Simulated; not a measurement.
# Mg2TeS (R3m): band structure with PBEsol

Aim: the band structure of Mg2TeS with PBEsol.

Everything below comes from runs of the program. Logs are shortened: lines on timing, memory, paths and dates and some standing lists are left out, and cuts for length are marked.

### 1 The crystal as given

The structure is trigonal, space group R3m (No. 160). The conventional cell has a = 4.310 Å, b = 4.310 Å, c = 21.245 Å, α = 90.00°, β = 90.00°, γ = 120.00°. Te (site symmetry 3m) has 4 Mg at 2.74 to 2.81 Å as nearest neighbours. S (site symmetry 3m) is surrounded by 4 Mg at 2.47 to 2.58 Å. Mg (site symmetry 3m) is surrounded by 1 S at 2.47 Å and 3 Te at 2.74 Å. Mg (site symmetry 3m) has 3 S at 2.58 Å and 1 Te at 2.81 Å as nearest neighbours.

The cell comes from a database or a generator and needn't be the stable form of this composition.

### 2 Band structure, PBEsol

input.yaml reads:

```yaml
crystal:
  lattice:
    - [2.1547700298, 1.2440570568, 7.081509934]
    - [-2.1547700298, 1.2440570568, 7.081509934]
    - [0.0, -2.4881141135, 7.081509934]
  atoms:
    - { symbol: Te, position: [0.876903, 0.876903, 0.876903] }
    - { symbol: S, position: [0.373879, 0.373879, 0.373879] }
    - { symbol: Mg, position: [0.489945, 0.489945, 0.489945] }
    - { symbol: Mg, position: [0.00927567, 0.00927567, 0.00927567] }
hamiltonian:
  xc: pbesol
  pseudopotentials: { kind: paw }
kpoints:
  mp_grid: { grid: [7, 7, 7] }
  band_path:
    path:
      - [[0.0, 0.0, 0.0], [0.5, 0.0, 0.0], [0.5, 0.1872415604, -0.1872415604]]
      - [[0.8127584396, 0.5, 0.1872415604], [0.5, 0.5, 0.5], [0.0, 0.0, 0.0], [0.3436207802, 0.0, -0.3436207802]]
      - [[0.6563792198, 0.3436207802, 0.0], [0.5, 0.5, 0.0], [0.6563792198, 0.6563792198, 0.1872415604], [0.5, 0.5, 0.5]]
      - [[0.5, 0.0, 0.0], [0.8127584396, 0.3436207802, 0.3436207802]]
    npoints: 14
scf:
  occupations: { method: fermi_dirac, width: 0.05 }
  n_extra_bands: 10
output:
  forces: true
  stress: true
  eigenvalues: true
  fatbands: true
```

Potentials or basis: built-in PAW.

Command:

```
dft run input.yaml --threads 2 --pin off --max-ram 5632MiB --backend cpu --events-out ev --progress --plain --runs-dir out
```

What it wrote:

```text
Warning: RAYON_NUM_THREADS=2 ignored (pool sized by the plan → 2); use --threads N
basis.fft_grid_basis auto: the FFT boxes are laid along the combinations [[1, 0, -1], [0, 1, -1], [0, 0, 1]] of the cell's own vectors, 4.310, 4.310 and 7.506 Å long. The dense box has 30×30×54 points. Along the cell's own vectors, as sized, it would have 54×54×54, 3.24 times as many. Of the 6 symmetry operations that the crystal satisfies within crystal.symmetry.tolerance (time reversal apart; of a slab, those that keep its plane) the dense box along the cell's own vectors carries 6, and the one as laid loses 4 of those. basis.fft_grid_basis: typed keeps the cell's own vectors: state it where this run's energies or levels are differenced outside the engine with another run's, or held beside a run that keeps those vectors.
scf.n_extra_bands = 10 over 21 filled bands (N_el = 42.0): the run solves 31 bands
Engine: dft, aarch64-unknown-linux-gnu
Pseudopotentials: kind: paw
Pseudopotential: Te, paw, valence charge 16, recommended cutoff 420 eV (normal), Te.paw
Pseudopotential: S, paw, valence charge 6, recommended cutoff 420 eV (normal), S.paw
Pseudopotential: Mg, paw, valence charge 10, recommended cutoff 420 eV (normal), Mg.paw
Functional definition: PBEsol
  exchange = pbesol_x
  correlation = pbesol_c
Crystal: 4 atoms, lattice volume = 113.899 Å³
Basis set: ecut = 420 eV, 2213 PW (Γ), FFT grids on a1−a3, a2−a3, a3, exchange–correlation on 60×60×108 points (8 copies of the dense FFT grid, shifted against one another)
Bands: 31, of which v1, the nominal top of the filled ones, is band 21 counted from 1 (20 counted from 0)
Symmetry: 6 space group operations
Space group: R3m (ITA 160), of the structure as read, at distance tolerance 4.8e-5 Å
k-points: 44 of 343 (time reversal used)
Non-local potential: Te, projectors of the file, l = 0: 2, l = 1: 2, l = 2: 2, l = 3: 2
Non-local potential: S, projectors of the file, l = 0: 2, l = 1: 2, l = 2: 2
Non-local potential: Mg, projectors of the file, l = 0: 3, l = 1: 2, l = 2: 1
PAW form: soft (Blöchl's): semilocal exchange-correlation on the pseudo side does not see the compensation charge
PAW frozen core: Te, regenerated for the run's functional, and the local potential with it (the file was generated under x = pbe(κ = 0.804, μ = 0.2195149727645171), c = pbe(β = 0.06672455060314922))
PAW frozen core: S, regenerated for the run's functional, and the local potential with it (the file was generated under x = pbe(κ = 0.804, μ = 0.2195149727645171), c = pbe(β = 0.06672455060314922))
PAW frozen core: Mg, regenerated for the run's functional, and the local potential with it (the file was generated under x = pbe(κ = 0.804, μ = 0.2195149727645171), c = pbe(β = 0.06672455060314922))
PAW one-centre angular grid: Te, 590 points (default); XC on 64 Gauss nodes
PAW one-centre angular grid: S, 110 points (default); XC on 64 Gauss nodes
PAW one-centre angular grid: Mg, 110 points (default); XC on 64 Gauss nodes
Initial density: superposition of atomic densities (neutral atoms: chi_scale 0, normalization atom), corrected by the library's trained network
Initial wavefunctions: pseudopotential atomic-orbital guess
Functional: x = pbesol(κ = 0.804, μ = 0.12345679012345678), c = pbesol(β = 0.046)
SCF iter   1: F=—  HF=-11614.723179 eV  |F-HF|=—  |Δ(HF+E_count)|=         —  Δρ=2.74e-3  dr2=1.51e-2  ethr=1.77e-3  ⟨swp⟩=7.5  Hψ=6976  notcnv=0  defer=36
preconditioner: auto → Resta (q_TF=auto, 2.310 Å⁻¹)  ε∞=2.8  [insulator: Δε(μ)=1.444 eV  Ē_g=10.479 eV  σ=0.050 eV  W_gap=1.00  n_scr=28 (ndim 8)  ℏωp=13.9 eV  f_vac=0.063  D(μ)=0.00/eV (n_scr^D=0)  ε∞_Penn≈2.8]
SCF iter   2: F=—  HF=-11614.716608 eV  |F-HF|=—  |Δ(HF+E_count)|=   6.57e-3  Δρ=1.17e-3  dr2=2.21e-3  ethr=3.59e-5  ⟨swp⟩=2.0  Hψ=2111  notcnv=0  defer=79
SCF iter   3: F=—  HF=-11614.716075 eV  |F-HF|=—  |Δ(HF+E_count)|=   5.34e-4  Δρ=3.39e-4  dr2=1.76e-4  ethr=5.27e-6  ⟨swp⟩=2.1  Hψ=2073  notcnv=0  defer=79
SCF iter   4: F=—  HF=-11614.716072 eV  |F-HF|=—  |Δ(HF+E_count)|=   2.64e-6  Δρ=1.46e-4  dr2=3.94e-5  ethr=4.18e-7  ⟨swp⟩=2.4  Hψ=1857  notcnv=0  defer=79
SCF iter   5: F=—  HF=-11614.716097 eV  |F-HF|=—  |Δ(HF+E_count)|=   2.47e-5  Δρ=2.96e-5  dr2=1.29e-6  ethr=9.37e-8  ⟨swp⟩=2.0  Hψ=1543  notcnv=0  defer=79
SCF iter   6: F=—  HF=-11614.716097 eV  |F-HF|=—  |Δ(HF+E_count)|=   7.85e-7  Δρ=1.20e-5  dr2=2.40e-7  ethr=3.08e-9  ⟨swp⟩=2.0  Hψ=2104  notcnv=0  defer=79
SCF iter   7: F=-11614.716098 eV  HF=-11614.716098 eV  |F-HF|=3.25e-9  |Δ(HF+E_count)|=   2.88e-7  Δρ=2.77e-6  dr2=1.34e-8  ethr=2.38e-10  ⟨swp⟩=11.1  Hψ=6982  notcnv=0
SCF 1 converged in 7 iterations: F = -11614.716098 eV  dr2 = 1.34e-8
NSCF: frozen V_eff on 130 k-points
SCF converged after 7 iterations
Free energy (F): -11614.716098 eV
Harris-Foulkes:  -11614.716098 eV  (|F-HF|=3.25e-9)
Internal energy: -11614.716098 eV  (E = F + TS)
E sigma→0 (E₀):  -11614.716098 eV
Entropy (-TS):   -0.000000 eV (-0.000 meV/atom)
Fermi energy:    5.207434 eV
--- Per-component energies (eV) ---
  E_band       = -1039.792241
  E_kinetic    = 439.037166
  E_local      = -5290.609305  (includes V_loc(G=0)·N_el)
  E_nonlocal   = -86.624322
  E_hartree    = 2302.646228
  E_xc         = -276.829778
  E_vxc        = -265.959266  (∫ρ·V_xc dr)
  E_paw        = -5732.521770  (= ΣΔE_a)
  E_vpaw       = -440.928415  (= ΣTr[D̂ρ^β])
  E_aug_tail   = -0.000194  (compensation charges beyond the density's cutoff)
  E_ewald      = -2970.368611
  E_core_change = 0.554489  (= ΣΔE_core)
  E_smearing   = -0.000000  (= −TS)
  E_closure    = 0.000000  (closes the sum)
  Σ components = -11614.716098   (vs F -11614.716098, Δ=0.00e0)
--- Forces (eV/Å), atoms counted from 1 ---
  atom   1  Te     0.00000000     0.00000000     0.03131174
  atom   2  S      0.00000000    -0.00000000    -0.00482202
  atom   3  Mg     0.00000000    -0.00000000    -0.02684527
  atom   4  Mg     0.00000000     0.00000000     0.00034671
  max |Σ_I F_I| component: 8.85e-6 eV/Å
--- Stress (GPa, compression-positive) ---
       -1.359035       0.000000      -0.000000
        0.000000      -1.359035       0.000000
       -0.000000       0.000000      -1.291113
  P = ⅓ Tr σ = -1.3364 GPa (-13.364 kbar)
--- Band table (eV; the first three rows and the last of 44) ---
  k-point 0: bands = ["-70.9628", "-70.2531", "-37.9193", "-37.8949", "-37.8949", "-37.2052", "-37.2052", "-37.1793", "-30.7819", "-30.7713", "-30.7713", "-30.7452", "-30.7452", "-7.6741", "-5.8489", "0.4420", "2.5982", "2.5982", "3.5419", "4.4601", "4.4601", "5.8358", "8.0847", "9.9850", "9.9850", "10.1677", "10.2347", "10.2347", "11.3382", "13.2505", "13.2505"]
  k-point 1: bands = ["-70.9628", "-70.2531", "-37.9193", "-37.8951", "-37.8950", "-37.2053", "-37.2052", "-37.1793", "-30.7817", "-30.7714", "-30.7713", "-30.7452", "-30.7449", "-7.6167", "-5.7621", "0.5935", "2.0937", "2.5136", "3.4269", "3.5703", "4.2707", "6.5470", "8.7664", "9.4002", "9.8233", "10.3348", "10.4921", "10.6641", "11.6349", "12.1201", "13.2100"]
  k-point 2: bands = ["-70.9628", "-70.2531", "-37.9192", "-37.8953", "-37.8950", "-37.2054", "-37.2053", "-37.1793", "-30.7814", "-30.7717", "-30.7713", "-30.7452", "-30.7443", "-7.4821", "-5.5479", "0.9538", "1.3263", "2.2351", "2.3390", "3.1561", "3.9077", "7.4989", "8.4342", "9.1316", "10.0010", "10.5088", "10.9590", "11.4043", "11.6214", "12.3860", "12.9252"]
  k-point 43: bands = ["-70.9628", "-70.2531", "-37.9193", "-37.8951", "-37.8950", "-37.2053", "-37.2052", "-37.1793", "-30.7817", "-30.7714", "-30.7713", "-30.7452", "-30.7449", "-7.5913", "-5.8271", "1.4605", "1.6181", "2.5142", "2.5384", "3.7038", "4.2611", "7.5366", "8.7190", "9.1945", "9.7743", "10.3566", "10.5726", "10.6598", "11.0846", "11.9250", "12.1396"]
```

Run time: 23 s. Hardware: 2 threads of Arm Neoverse V2, shared host; peak memory 0.49 GiB.

What came out:

| Property | Result |
| --- | --- |
| Free energy | -11614.7161 eV |
| Pressure | -1.3 GPa |
| Largest force | 0.031 eV/Å |
| Band gap on the k mesh | 1.38 eV, direct |
| Band gap along the path | 1.38 eV, direct |

Forces in eV/Å, atoms in the order of the input:
```
Te   0.000  0.000  0.031
S    0.000  0.000 -0.005
Mg   0.000  0.000 -0.027
Mg   0.000  0.000  0.000
```

Levels at the corners of the path, in eV from the valence-band top:
```tsv
point	band 17	band 18	band 19	band 20	band 21	band 22	band 23	band 24	band 25	band 26
Γ	-1.86	-1.86	-0.92	0.00	0.00	1.38	3.62	5.52	5.52	5.71
L	-3.30	-2.55	-2.27	-1.91	-0.83	3.13	3.70	4.58	5.41	5.83
B1	-3.36	-2.98	-2.24	-1.83	-1.36	3.40	3.65	4.69	5.79	6.35
B	-3.36	-2.98	-2.24	-1.83	-1.36	3.40	3.65	4.69	5.79	6.35
Z	-2.68	-1.85	-1.85	-0.04	-0.04	2.60	3.85	4.92	5.83	5.83
Γ	-1.86	-1.86	-0.92	0.00	0.00	1.38	3.62	5.52	5.52	5.71
X	-3.31	-3.05	-2.26	-1.85	-1.38	3.32	4.02	4.55	5.57	6.25
Q	-3.31	-3.05	-2.26	-1.85	-1.38	3.32	4.02	4.55	5.57	6.25
F	-3.66	-2.32	-2.03	-1.11	-0.70	2.23	3.08	3.59	5.57	5.59
P1	-3.57	-2.30	-2.10	-1.35	-0.73	2.41	3.41	3.73	5.15	5.77
Z	-2.68	-1.85	-1.85	-0.04	-0.04	2.60	3.85	4.92	5.83	5.83
L	-3.30	-2.55	-2.27	-1.91	-0.83	3.13	3.70	4.58	5.41	5.83
P	-3.57	-2.30	-2.10	-1.35	-0.73	2.41	3.41	3.73	5.15	5.77
```

Caveat: spin-orbit coupling is left out, which moves the levels of the heavy elements; the PAW data sets come from PBE, with cores solved anew for the run's functional, which leaves a small shift of forces and pressure. As with any semilocal functional, this PBEsol gap is likely too small.
